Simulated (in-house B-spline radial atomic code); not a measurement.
# Pu⁴⁺: Hartree-Fock with and without relativity

Wanted: relativistic shifts in Pu⁴⁺, shell by shell.

The numbers are computed with in-house B-spline radial atomic code version 1 (Hartree-Fock averaged over the configuration, non-relativistic (point nucleus) and Dirac-Coulomb (finite nucleus); spherical all-electron atom at the radial basis limit), except any that are marked as measured or tabulated.

## Step 1: What is computed

| Property | Result |
| --- | --- |
| element | plutonium (Z = 94) |
| charge | +4 |
| electrons | 90 |
| configuration | [Rn] 5f4 |
| nucleus | point (non-relativistic run); Fermi, rms radius 5.895 fm (Dirac runs) |

Outer shells as boxes (Hund's rule):

[Rn] 5f4
```
[Rn] core
5f [↑ ][↑ ][↑ ][↑ ][  ][  ][  ]
```

The boxes draw the filling by Hund's rule, which heavy ions in jj coupling don't follow; these runs average over all states of the configuration.

## Step 2: Non-relativistic run

The run's settings:

```ini
Z = 94
electrons = 90.0
configuration = [Rn] 5f4
hamiltonian = nr
method = hf
spin_polarised = False
```

## Step 3: Dirac-Coulomb run

The run's settings:

```ini
Z = 94
electrons = 90.0
configuration = [Rn] 5f4
hamiltonian = dirac
method = hf
spin_polarised = False
nucleus = fermi
rms_radius = 5.8948
mass_number = 244
atomic_mass = 244.064204401
speed_of_light = 137.035999084
```

## Step 4: Dirac-Coulomb run in the lowest jj configuration, 1s2 2s2 2p6 3s2 3p6 3d10 4s2 4p6 4d10 4f14 5s2 5p6 5d10 5f-4 6s2 6p6

In configurations, a minus sign after the shell means j = l − 1/2 and a plus sign j = l + 1/2; the count of electrons follows.

Settings: those of step 3 with these lines changed.

```diff
@@ -2,3 +2,3 @@
 electrons = 90.0
-configuration = [Rn] 5f4
+configuration = 1s2 2s2 2p6 3s2 3p6 3d10 4s2 4p6 4d10 4f14 5s2 5p6 5d10 5f-4 6s2 6p6
 hamiltonian = dirac
```

**Question.** How much does each shell's level and mean radius change with the Dirac Hamiltonian, and the total energy?

**Answer**, as computed:

Levels and radii; the Dirac values are averaged over j with the occupations as weights.

| shell | ε non-rel. (eV) | ε Dirac (eV) | <r> non-rel. (bohr) | <r> Dirac (bohr) | change of <r> (%) |
| --- | --- | --- | --- | --- | --- |
| 1s | -105791.1 | -122731.2 | 0.01608 | 0.01323 | -17.77 |
| 2s | -18643.2 | -23338.4 | 0.06724 | 0.05468 | -18.68 |
| 2p | -18031.2 | -19653.8 | 0.05674 | 0.05117 | -9.81 |
| 3s | -4837.78 | -6051.46 | 0.1670 | 0.1424 | -14.74 |
| 3p | -4537.17 | -5003.67 | 0.1584 | 0.1462 | -7.73 |
| 3d | -3982.63 | -3952.11 | 0.1373 | 0.1348 | -1.84 |
| 4s | -1307.48 | -1639.87 | 0.3538 | 0.3089 | -12.69 |
| 4p | -1166.08 | -1287.58 | 0.3531 | 0.3307 | -6.32 |
| 4d | -904.08 | -890.99 | 0.3486 | 0.3452 | -0.99 |
| 5s | -334.41 | -415.41 | 0.7284 | 0.6434 | -11.67 |
| 5p | -276.22 | -300.96 | 0.7581 | 0.7175 | -5.35 |
| 4f | -539.62 | -496.99 | 0.3344 | 0.3403 | +1.76 |
| 5d | -172.50 | -165.13 | 0.8379 | 0.8421 | +0.50 |
| 6s | -83.778 | -100.13 | 1.596 | 1.402 | -12.13 |
| 6p | -64.112 | -67.832 | 1.746 | 1.657 | -5.13 |
| 5f | -58.919 | -49.907 | 1.122 | 1.215 | +8.30 |

The total energy moves by -2647.83 hartree, or -9.8 %, between the two Hamiltonians (nuclear size included). The first-order mass-velocity and Darwin terms of the non-relativistic run add up to -2012.35 hartree, 76 % of it. Averaged over j, the 2s shell contracts most (-18.68 %), while 5f expands by 8.30 %, being screened better by the contracted inner s and p shells. Spin-orbit coupling splits the 5f level by 1.128 eV and the 2p level by 4265.73 eV. The lowest jj configuration lies 3.729 eV below the average over the whole configuration. Breit terms add 39.6 hartree and QED terms 28.2 hartree.

Time and hardware: 3 timed runs behind this took 0.17 to 1.8 s of wall time each, on one thread (processor not recorded).
